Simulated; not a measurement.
# CuNiO2 (C2/m): further runs

Runs on CuNiO2. Level: PBEsol. Tasks: single point.

Everything below comes from runs of the program. Logs are shortened: lines on timing, memory, paths and dates and some standing lists are left out, and cuts for length are marked.

**1. The crystal as given**

It takes space group C2/m (No. 12, monoclinic). Conventional cell: a = 5.493 Å, b = 2.865 Å, c = 5.697 Å, α = 90.00°, β = 118.58°, γ = 90.00°. Cu (site symmetry 2/m) is surrounded by 4 O at 1.99 Å. Ni (site symmetry 2/m) has 6 O at 2.08 to 2.10 Å as nearest neighbours. Around O (site symmetry m) lie 2 Cu at 1.99 Å and 3 Ni at 2.08 to 2.10 Å.

The cell comes from a database or a generator and needn't be the stable form of this composition.

**2. Single point, PBEsol, collinear spin, ferromagnetic start**

The input, input.yaml:

```yaml
crystal:
  lattice:
    - [2.746386, -1.432366, 0.0]
    - [2.746386, 1.432366, 0.0]
    - [-2.724884, 0.0, 5.002799]
  atoms:
    - { symbol: Cu, position: [0.0, 0.0, 0.0], spin: 0.75 }
    - { symbol: Ni, position: [0.0, 0.0, 0.5], spin: 1.25 }
    - { symbol: O, position: [0.429076, 0.429076, 0.731299] }
    - { symbol: O, position: [0.570924, 0.570924, 0.268701] }
hamiltonian:
  xc: pbesol
  pseudopotentials: { kind: paw }
magnetization:
  spin_polarized: true
  initial_magnetization: 2.0
  spin_locking: { lock_magnetization: hard }
kpoints:
  mp_grid: { grid: [9, 9, 5] }
scf:
  occupations: { method: fermi_dirac, width: 0.05 }
  lower_state_search: "off"
output:
  forces: true
  stress: true
  eigenvalues: true
```

Potentials or basis: built-in PAW.

Command:

```console
dft run input.yaml --threads 2 --pin off --max-ram 5632MiB --backend cpu --events-out ev --progress --plain --runs-dir out
```

Log:

```text
Warning: output.stress: scf.convergence.dr2_threshold = 1e-7 eV (the SCF's general default) is looser than the 4e-10 eV advised for a printed stress (1e-10 eV for each atom of the cell: 4). What an SCF threshold leaves in a stress goes as its square root, and in the free energy as the threshold itself, and one threshold admits the most on a small cell: of the crystals measured, under no hybrid functional and no lock of the moments, on runs that ended without the residual-converged pass, on stresses that held no estimate of that error, the worst erred by over 100 MPa in a component at 1e-7 eV an atom and by under 5 at 1e-10. Set scf.convergence.dr2_threshold to 4e-10 eV or tighter. The threshold is an SCF's pass mark: one that does not reach it within its budget of iterations ends unconverged, or closes short of it on a stop that the run arms, and scf.convergence.dr2_threshold's page says what that costs each kind of run
Warning: RAYON_NUM_THREADS=2 ignored (pool sized by the plan → 2); use --threads N
Engine: dft, x86_64-unknown-linux-gnu
Pseudopotentials: kind: paw
Pseudopotential: Cu, paw, valence charge 19, recommended cutoff 420 eV (normal), Cu.paw
Pseudopotential: Ni, paw, valence charge 18, recommended cutoff 420 eV (normal), Ni.paw
Pseudopotential: O, paw, valence charge 6, recommended cutoff 420 eV (normal), O.paw
Functional definition: PBEsol
  exchange = pbesol_x
  correlation = pbesol_c
Crystal: 4 atoms, lattice volume = 39.360 Å³
Basis set: ecut = 420 eV, 773 PW (Γ), exchange–correlation on 48×48×80 points (8 copies of the dense FFT grid, shifted against one another)
Bands: 31, of which v1, the nominal top of the filled ones, is band 25 counted from 1 (24 counted from 0)
Symmetry: 4 space group operations
Space group: C2/m (ITA 12), of the structure as read, at distance tolerance 3.4e-5 Å
Magnetic group: BNS 12.58 (UNI 65), of the structure as read, at distance tolerance 3.4e-5 Å
k-points: 115 of 405
Non-local potential: Cu, projectors of the file, l = 0: 3, l = 1: 2, l = 2: 3, l = 3: 1
Non-local potential: Ni, projectors of the file, l = 0: 3, l = 1: 2, l = 2: 3, l = 3: 1
Non-local potential: O, projectors of the file, l = 0: 2, l = 1: 2, l = 2: 1
PAW form: soft (Blöchl's): semilocal exchange-correlation on the pseudo side does not see the compensation charge
PAW frozen core: Cu, regenerated for the run's functional, and the local potential with it (the file was generated under x = pbe(κ = 0.804, μ = 0.2195149727645171), c = pbe(β = 0.06672455060314922))
PAW frozen core: Ni, regenerated for the run's functional, and the local potential with it (the file was generated under x = pbe(κ = 0.804, μ = 0.2195149727645171), c = pbe(β = 0.06672455060314922))
PAW frozen core: O, regenerated for the run's functional, and the local potential with it (the file was generated under x = pbe(κ = 0.804, μ = 0.2195149727645171), c = pbe(β = 0.06672455060314922))
PAW one-centre angular grid: Cu, 590 points (default); XC on 64 Gauss nodes
PAW one-centre angular grid: Ni, 590 points (default); XC on 64 Gauss nodes
PAW one-centre angular grid: O, 110 points (default); XC on 64 Gauss nodes
Initial density: superposition of atomic densities (chi_scale 0.1, normalization cell, long waves kept (reshape's long-wave potential 0.05 eV rms))
Starting moments: Σ|m| = 2 μB on 2 of 4 sites
Initial wavefunctions: pseudopotential atomic-orbital guess
Functional: x = pbesol(κ = 0.804, μ = 0.12345679012345678), c = pbesol(β = 0.046)
SCF iter   1: F=—  HF=-13517.837902 eV  |F-HF|=—  |Δ(HF+E_count)|=         —  Δρ=3.01e-1 (↑1.19e-1 ↓3.01e-1)  dr2=6.33e1  dr2_m=3.06e0  M=2.000 μB ∫|m|=2.000 μB  β_m=0.30  ethr=3.10e-3  ⟨swp⟩=5.5  Hψ=25021  notcnv=0
preconditioner: auto → Kerker (q_TF=auto, 2.830 Å⁻¹)  [metal: Δε(μ)=0.006 eV  Ē_g=13.591 eV  σ=0.050 eV  W_gap=0.03  n_scr=18 (ndim 8)  ℏωp=34.0 eV  f_vac=0.000  D(μ)=5.40/eV (n_scr^D=76)]
spin=Collinear: Kerker preconditioning applied to the charge; magnetization (m = ρ↑ − ρ↓) channel mixes plain (no charge-response kernel on spin).
SCF iter   2: F=—  HF=-13514.955173 eV  |F-HF|=—  |Δ(HF+E_count)|=    2.88e0  Δρ=2.25e-1 (↑5.05e-2 ↓2.25e-1)  dr2=1.71e1  dr2_m=3.05e0  M=2.000 μB ∫|m|=2.000 μB  β_m=0.24  ethr=3.10e-3  ⟨swp⟩=3.7  Hψ=18081  notcnv=0  defer=283
SCF iter   3: F=—  HF=-13512.563060 eV  |F-HF|=—  |Δ(HF+E_count)|=    2.39e0  Δρ=6.46e-2 (↑3.87e-2 ↓6.46e-2)  dr2=2.20e0  dr2_m=4.87e-1  M=2.000 μB ∫|m|=2.000 μB  β_m=0.62  ethr=3.10e-3  ⟨swp⟩=2.6  Hψ=15649  notcnv=0  defer=251
SCF iter   4: F=—  HF=-13512.541784 eV  |F-HF|=—  |Δ(HF+E_count)|=   2.13e-2  Δρ=4.60e-2 (↑4.60e-2 ↓4.12e-2)  dr2=1.82e0  dr2_m=1.27e-1  M=2.000 μB ∫|m|=2.010 μB  β_m=0.62  ethr=3.10e-3  ⟨swp⟩=2.2  Hψ=12486  notcnv=0  defer=265
SCF iter   5: F=—  HF=-13512.674394 eV  |F-HF|=—  |Δ(HF+E_count)|=   1.33e-1  Δρ=7.61e-2 (↑2.10e-2 ↓7.61e-2)  dr2=2.21e0  dr2_m=3.74e-1  M=2.000 μB ∫|m|=2.008 μB  β_m=0.56  ethr=3.10e-3  ⟨swp⟩=2.2  Hψ=13804  notcnv=0  defer=244
SCF iter   6: F=—  HF=-13512.474263 eV  |F-HF|=—  |Δ(HF+E_count)|=   2.00e-1  Δρ=4.43e-2 (↑6.25e-3 ↓4.43e-2)  dr2=7.28e-1  dr2_m=1.47e-1  M=2.000 μB ∫|m|=2.019 μB  β_m=0.74  ethr=3.10e-3  ⟨swp⟩=2.0  Hψ=12105  notcnv=0  defer=299
SCF iter   7: F=—  HF=-13512.462651 eV  |F-HF|=—  |Δ(HF+E_count)|=   1.16e-2  Δρ=1.54e-2 (↑1.04e-2 ↓1.54e-2)  dr2=1.88e-1  dr2_m=1.15e-2  M=2.000 μB ∫|m|=2.018 μB  β_m=0.64  ethr=1.49e-3  ⟨swp⟩=2.1  Hψ=8907  notcnv=0  defer=299
SCF iter   8: F=—  HF=-13512.455435 eV  |F-HF|=—  |Δ(HF+E_count)|=   7.22e-3  Δρ=1.02e-2 (↑5.40e-3 ↓1.02e-2)  dr2=7.23e-2  dr2_m=4.12e-3  M=2.000 μB ∫|m|=2.020 μB  β_m=0.82  ethr=3.84e-4  ⟨swp⟩=2.0  Hψ=8986  notcnv=0  defer=286
SCF iter   9: F=—  HF=-13512.452666 eV  |F-HF|=—  |Δ(HF+E_count)|=   2.77e-3  Δρ=2.21e-3 (↑1.13e-3 ↓2.21e-3)  dr2=2.88e-3  dr2_m=1.89e-4  M=2.000 μB ∫|m|=2.022 μB  β_m=0.91  ethr=1.48e-4  ⟨swp⟩=2.0  Hψ=7676  notcnv=0  defer=286
SCF iter  10: F=—  HF=-13512.452739 eV  |F-HF|=—  |Δ(HF+E_count)|=   7.32e-5  Δρ=2.36e-3 (↑1.09e-3 ↓2.36e-3)  dr2=4.02e-3  dr2_m=1.68e-4  M=2.000 μB ∫|m|=2.022 μB  β_m=0.91  ethr=5.88e-6  ⟨swp⟩=1.5  Hψ=7056  notcnv=0  defer=286
SCF iter  11: F=—  HF=-13512.452419 eV  |F-HF|=—  |Δ(HF+E_count)|=   3.20e-4  Δρ=2.44e-4 (↑7.15e-5 ↓2.44e-4)  dr2=2.55e-5  dr2_m=3.79e-6  M=2.000 μB ∫|m|=2.022 μB  β_m=0.95  ethr=5.88e-6  ⟨swp⟩=1.0  Hψ=6870  notcnv=0  defer=286
SCF iter  12: F=—  HF=-13512.452412 eV  |F-HF|=—  |Δ(HF+E_count)|=   7.87e-6  Δρ=1.94e-4 (↑6.07e-5 ↓1.94e-4)  dr2=2.19e-5  dr2_m=1.90e-6  M=2.000 μB ∫|m|=2.022 μB  β_m=0.87  ethr=5.20e-8  ⟨swp⟩=2.1  Hψ=9764  notcnv=0  defer=286
SCF iter  13: F=—  HF=-13512.452410 eV  |F-HF|=—  |Δ(HF+E_count)|=   1.27e-6  Δρ=7.50e-5 (↑2.34e-5 ↓7.50e-5)  dr2=3.42e-6  dr2_m=2.84e-7  M=2.000 μB ∫|m|=2.022 μB  β_m=0.86  ethr=4.48e-8  ⟨swp⟩=1.0  Hψ=6843  notcnv=0  defer=286
SCF iter  14: F=—  HF=-13512.452410 eV  |F-HF|=—  |Δ(HF+E_count)|=   1.37e-7  Δρ=3.97e-5 (↑1.69e-5 ↓3.97e-5)  dr2=1.21e-6  dr2_m=5.47e-8  M=2.000 μB ∫|m|=2.022 μB  β_m=0.69  ethr=6.97e-9  ⟨swp⟩=1.0  Hψ=6843  notcnv=0  defer=286
SCF iter  15: F=-13512.452410 eV  HF=-13512.452410 eV  |F-HF|=6.66e-8  |Δ(HF+E_count)|=   7.31e-8  Δρ=9.46e-6 (↑3.84e-6 ↓9.46e-6)  dr2=6.83e-8  dr2_m=3.33e-9  M=2.000 μB ∫|m|=2.022 μB  ethr=2.04e-10  ⟨swp⟩=8.5  Hψ=28029  notcnv=0
SCF 1 converged in 15 iterations: F = -13512.452410 eV  dr2 = 6.83e-8
SCF converged after 15 iterations
Stability checked in part: among states of this total moment the steps that led to this state did not find it unstable. No probe was made; neither looks for a lower state of another moment (fixed_total_moment; see scf.lower_state_search)
Magnetization: 2.0000 μB (25.5000 up, 23.5000 down)
Absolute magnetization: 2.0224 μB (∫|ρ↑−ρ↓|, with the PAW one-centre terms)
Spin contamination: 0.0511 ħ² per cell (⟨S²⟩ above its minimum at these occupations)
Per-site moments (μB) at R_I (Å): [(0.17381462538547557, 0.8225296437830314), (1.359496790328433, 0.8573617963932895), (0.20023983897255693, 0.8225296437830314), (0.20023983897255707, 0.8225296437830314)]
Free energy (F): -13512.452410 eV
Harris-Foulkes:  -13512.452410 eV  (|F-HF|=6.66e-8)
Internal energy: -13512.422432 eV  (E = F + TS)
E sigma→0 (E₀):  -13512.437421 eV
Entropy (-TS):   -0.029978 eV (-7.495 meV/atom)
Fermi energy:    12.489419 (↑ 12.681498, ↓ 12.297339) eV
--- Per-component energies (eV) ---
  E_band       = -777.677727
  E_kinetic    = 919.843863
  E_local      = -8901.451590  (includes V_loc(G=0)·N_el)
  E_nonlocal   = 1136.006072
  E_hartree    = 3761.540659
  E_xc         = -313.914061
  E_vxc        = -404.776962  (∫ρ·V_xc dr)
  E_paw        = -3529.785750  (= ΣΔE_a)
  E_vpaw       = -1050.385543  (= ΣTr[D̂ρ^β])
  E_aug_tail   = 0.005572  (compensation charges beyond the density's cutoff)
  E_ewald      = -6585.141264
  E_core_change = 0.474067  (= ΣΔE_core)
  E_smearing   = -0.029978  (= −TS)
  E_closure    = 0.000000  (closes the sum)
  Σ components = -13512.452410   (vs F -13512.452410, Δ=0.00e0)
--- Forces (eV/Å), atoms counted from 1 ---
  atom   1  Cu     0.00000000     0.00000000     0.00000000
  atom   2  Ni     0.00000000     0.00000000     0.00000000
  atom   3  O     -0.26032054     0.00000000    -0.40584878
  atom   4  O      0.26032054     0.00000000     0.40584878
  max |Σ_I F_I| component: 5.55e-17 eV/Å
--- Stress (GPa, compression-positive) ---
       -9.306100       0.000000       1.076967
        0.000000     -10.290352       0.000000
        1.076971       0.000000      -9.597652
  P = ⅓ Tr σ = -9.7314 GPa (-97.314 kbar)
--- Band table (eV; the first three rows and the last of 230) ---
  k-point 0 ↑: bands = ["-99.5504", "-91.3953", "-57.2462", "-57.2437", "-56.7555", "-51.9379", "-51.9241", "-51.8839", "-7.2703", "-5.9588", "4.6194", "6.9515", "7.2923", "9.5496", "9.5704", "9.6024", "9.7204", "9.8524", "9.8545", "10.1433", "10.1579", "10.5970", "10.6077", "11.2127", "12.5825", "13.3419", "14.0273", "18.3809", "21.3571", "26.0156", "28.3693"]
  k-point 1 ↑: bands = ["-99.5504", "-91.3953", "-57.2462", "-57.2437", "-56.7555", "-51.9379", "-51.9241", "-51.8839", "-7.1679", "-6.1019", "4.9781", "7.0813", "7.3408", "8.6963", "8.8707", "9.1714", "9.8766", "9.9827", "10.1604", "10.3437", "10.4955", "10.6890", "10.8296", "11.1341", "12.5065", "13.1627", "14.6226", "18.0217", "21.8327", "26.2292", "27.5976"]
  k-point 2 ↑: bands = ["-99.5504", "-91.3953", "-57.2462", "-57.2437", "-56.7555", "-51.9379", "-51.9241", "-51.8839", "-6.8989", "-6.4349", "5.9507", "7.2834", "7.4545", "7.4626", "8.0763", "8.8237", "10.0254", "10.1931", "10.2196", "10.2681", "10.4661", "10.9322", "11.0400", "11.6604", "12.3050", "12.7027", "15.8440", "17.1301", "22.8784", "25.6619", "26.9101"]
  k-point 114 ↓: bands = ["-99.3303", "-89.6703", "-56.9864", "-56.9837", "-56.6433", "-50.2770", "-50.2513", "-50.1914", "-6.0091", "-5.4272", "5.7971", "6.5402", "6.9740", "7.5112", "8.3089", "8.5092", "10.4403", "10.7678", "11.1001", "11.2804", "11.3963", "11.8620", "11.8990", "12.2017", "13.3469", "13.7559", "17.7790", "19.6305", "20.9781", "23.6027", "24.3181"]
```

It took 43 s on 2 threads of Intel Xeon at 2.50GHz (Skylake/Cascade Lake), shared host; peak memory 0.52 GiB.

Results:

| Item | Value |
| --- | --- |
| Free energy | -13512.4524 eV |
| Pressure | -9.7 GPa |
| Largest force | 0.482 eV/Å |
| Net moment | 2.00 μB per cell |
| Absolute moment | 2.02 μB per cell |
| Site moments | Cu +0.17; Ni +1.36; O +0.20 μB |

Forces in eV/Å, atoms in the order of the input:
```
Cu   0.000  0.000  0.000
Ni   0.000  0.000  0.000
O   -0.260  0.000 -0.406
O    0.260  0.000  0.406
```

Stress tensor (GPa, compression positive):
```
 -9.31   0.00   1.08
  0.00 -10.29   0.00
  1.08   0.00  -9.60
```

Caveat: the pressure holds a Pulay correction of +0.8 GPa for the finite cutoff; the total moment is fixed, so each spin has its own Fermi level; the PAW data sets come from PBE, with cores solved anew for the run's functional, which leaves a small shift of forces and pressure; the thresholds are loose for stress.

**3. Single point, PBEsol, collinear spin, ferromagnetic start**

Changes to input.yaml since step 2:

```diff
@@ -6,4 +6,4 @@
   atoms:
-    - { symbol: Cu, position: [0.0, 0.0, 0.0], spin: 0.75 }
-    - { symbol: Ni, position: [0.0, 0.0, 0.5], spin: 1.25 }
+    - { symbol: Cu, position: [0.0, 0.0, 0.0], spin: 0.9 }
+    - { symbol: Ni, position: [0.0, 0.0, 0.5], spin: 1.5 }
     - { symbol: O, position: [0.429076, 0.429076, 0.731299] }
@@ -15,3 +15,3 @@
   spin_polarized: true
-  initial_magnetization: 2.0
+  initial_magnetization: 2.4
   spin_locking: { lock_magnetization: hard }
```

Potentials or basis: built-in PAW.

Command:

```console
dft run input.yaml --threads 2 --pin off --max-ram 5632MiB --backend cpu --events-out ev --progress --plain --runs-dir out
```

It took 42 s on 2 threads of Intel Xeon at 2.50GHz (Skylake/Cascade Lake), shared host; peak memory 0.52 GiB.

It converged, with:

| Property | Result |
| --- | --- |
| Free energy | -13512.3744 eV |
| Pressure | -9.0 GPa |
| Largest force | 0.471 eV/Å |
| Net moment | 2.40 μB per cell |
| Absolute moment | 2.42 μB per cell |
| Site moments | Cu +0.35; Ni +1.44; O +0.27 μB |

Forces on the atoms (eV/Å):
```
Cu   0.000  0.000  0.000
Ni   0.000  0.000  0.000
O   -0.240  0.000 -0.405
O    0.240  0.000  0.405
```

Stress tensor (GPa, compression positive):
```
 -8.21   0.00   1.22
  0.00 -10.02   0.00
  1.22   0.00  -8.88
```

Caveat: the pressure holds a Pulay correction of +0.8 GPa for the finite cutoff; the total moment is fixed, so each spin has its own Fermi level; the PAW data sets come from PBE, with cores solved anew for the run's functional, which leaves a small shift of forces and pressure; the thresholds are loose for stress.

**4. Single point, PBEsol, collinear spin, ferromagnetic start**

Changes to input.yaml since step 3:

```diff
@@ -6,4 +6,4 @@
   atoms:
-    - { symbol: Cu, position: [0.0, 0.0, 0.0], spin: 0.9 }
-    - { symbol: Ni, position: [0.0, 0.0, 0.5], spin: 1.5 }
+    - { symbol: Cu, position: [0.0, 0.0, 0.0], spin: 1.2 }
+    - { symbol: Ni, position: [0.0, 0.0, 0.5], spin: 2.0 }
     - { symbol: O, position: [0.429076, 0.429076, 0.731299] }
@@ -15,3 +15,3 @@
   spin_polarized: true
-  initial_magnetization: 2.4
+  initial_magnetization: 3.2
   spin_locking: { lock_magnetization: hard }
```

Command:

```console
dft run input.yaml --threads 2 --pin off --max-ram 5632MiB --backend cpu --events-out ev --progress --plain --runs-dir out
```

Wall time 41 s (2 threads of Intel Xeon at 2.50GHz (Skylake/Cascade Lake), shared host); peak memory 0.52 GiB.

It converged, with:

```
Free energy     : -13511.8906 eV
Pressure        : -5.0 GPa
Largest force   : 0.569 eV/Å
Net moment      : 3.20 μB per cell
Absolute moment : 3.20 μB per cell
Site moments    : Cu +0.59; Ni +1.65; O +0.41 μB
```

Forces on the atoms (eV/Å):
```
Cu   0.000  0.000  0.000
Ni   0.000  0.000  0.000
O   -0.324  0.000 -0.468
O    0.324  0.000  0.468
```

Stress tensor (GPa, compression positive):
```
-5.10  0.00  0.02
 0.00 -5.86  0.00
 0.02  0.00 -4.16
```

Caveat: the pressure holds a Pulay correction of +0.8 GPa for the finite cutoff; the total moment is fixed, so each spin has its own Fermi level; the PAW data sets come from PBE, with cores solved anew for the run's functional, which leaves a small shift of forces and pressure; the thresholds are loose for stress.

**5. Single point, PBEsol**

The input, input.yaml:

```yaml
crystal:
  lattice:
    - [2.746386, -1.432366, 0.0]
    - [2.746386, 1.432366, 0.0]
    - [-2.724884, 0.0, 5.002799]
  atoms:
    - { symbol: Cu, position: [0.0, 0.0, 0.0] }
    - { symbol: Ni, position: [0.0, 0.0, 0.5] }
    - { symbol: O, position: [0.429076, 0.429076, 0.731299] }
    - { symbol: O, position: [0.570924, 0.570924, 0.268701] }
hamiltonian:
  xc: pbesol
  pseudopotentials: { kind: paw }
kpoints:
  mp_grid: { grid: [11, 11, 6] }
scf:
  occupations: { method: fermi_dirac, width: 0.05 }
output:
  forces: true
  stress: true
  eigenvalues: true
  write_density: true
  write_potential: true
  elf: true
  volumetric_format: npy
```

Command:

```console
dft run input.yaml --threads 2 --pin off --max-ram 5632MiB --backend cpu --events-out ev --progress --plain --runs-dir out
```

Run time: 30 s. Hardware: 2 threads of Intel Xeon at 2.50GHz (Skylake/Cascade Lake), shared host; peak memory 0.51 GiB.

It converged, with:

```yaml
Free_energy: -13512.4086 eV
Pressure: -12.2 GPa
Largest_force: 0.925 eV/Å
Band_gap_on_the_k_mesh: none (metal or under the smearing width)
```

Forces on the atoms (eV/Å):
```
Cu   0.000  0.000  0.000
Ni   0.000  0.000  0.000
O   -0.379  0.000 -0.844
O    0.379  0.000  0.844
```

Stress tensor (GPa, compression positive):
```
-14.31   0.00  -1.40
  0.00 -10.30   0.00
 -1.40   0.00 -12.00
```

Levels at points of the mesh, in eV from the Fermi level:
| k point | band 20 | band 21 | band 22 | band 23 | band 24 | band 25 | band 26 | band 27 | band 28 | band 29 |
| --- | --- | --- | --- | --- | --- | --- | --- | --- | --- | --- |
| (0.00, 0.00, 0.00) | -2.17 | -1.91 | -1.48 | -1.30 | -0.90 | 0.53 | 1.20 | 1.45 | 5.74 | 8.78 |
| (0.00, 0.00, -0.50) | -1.70 | -1.48 | -1.34 | -1.15 | 0.04 | 0.09 | 0.34 | 3.68 | 4.13 | 10.56 |

Caveat: the pressure holds a Pulay correction of +0.7 GPa for the finite cutoff; an odd number of electrons without spin polarisation forces a metal; a magnetic or distorted state may lie lower; the run has no spin polarisation; semilocal functionals often make such compounds metallic where correlation or magnetic order opens a gap, which also shifts bond lengths; the PAW data sets come from PBE, with cores solved anew for the run's functional, which leaves a small shift of forces and pressure. Spin polarisation is off, so any magnetic state and its effect on volume and gap are missing.

**6. Summary**

```csv
spin,fixed moment (μB),k mesh,pressure (GPa),moment (μB),largest force (eV/Å)
"collinear, ferromagnetic start",2.0,9 × 9 × 5,-9.7,2.00,0.48
"collinear, ferromagnetic start",2.4,9 × 9 × 5,-9.0,2.40,0.47
"collinear, ferromagnetic start",3.2,9 × 9 × 5,-5.0,3.20,0.57
off,-,11 × 11 × 6,-12.2,-,0.93
```

Alike in all rows: task single point; level PBEsol; potentials or basis built-in PAW; cell as given; cutoff (eV) 420; smearing fermi-dirac 0.05 eV.

Caveats: the PAW data sets come from PBE, with cores solved anew for the run's functional, which leaves a small shift of forces and pressure; the total moment is fixed, so each spin has its own Fermi level (some runs); the thresholds are loose for stress (some runs); an odd number of electrons without spin polarisation forces a metal (some runs); a magnetic or distorted state may lie lower (some runs); semilocal functionals often make such compounds metallic where correlation or magnetic order opens a gap, which also shifts bond lengths (some runs).

Total energies depend on the potentials used, so only differences within one code and one set of settings carry meaning.
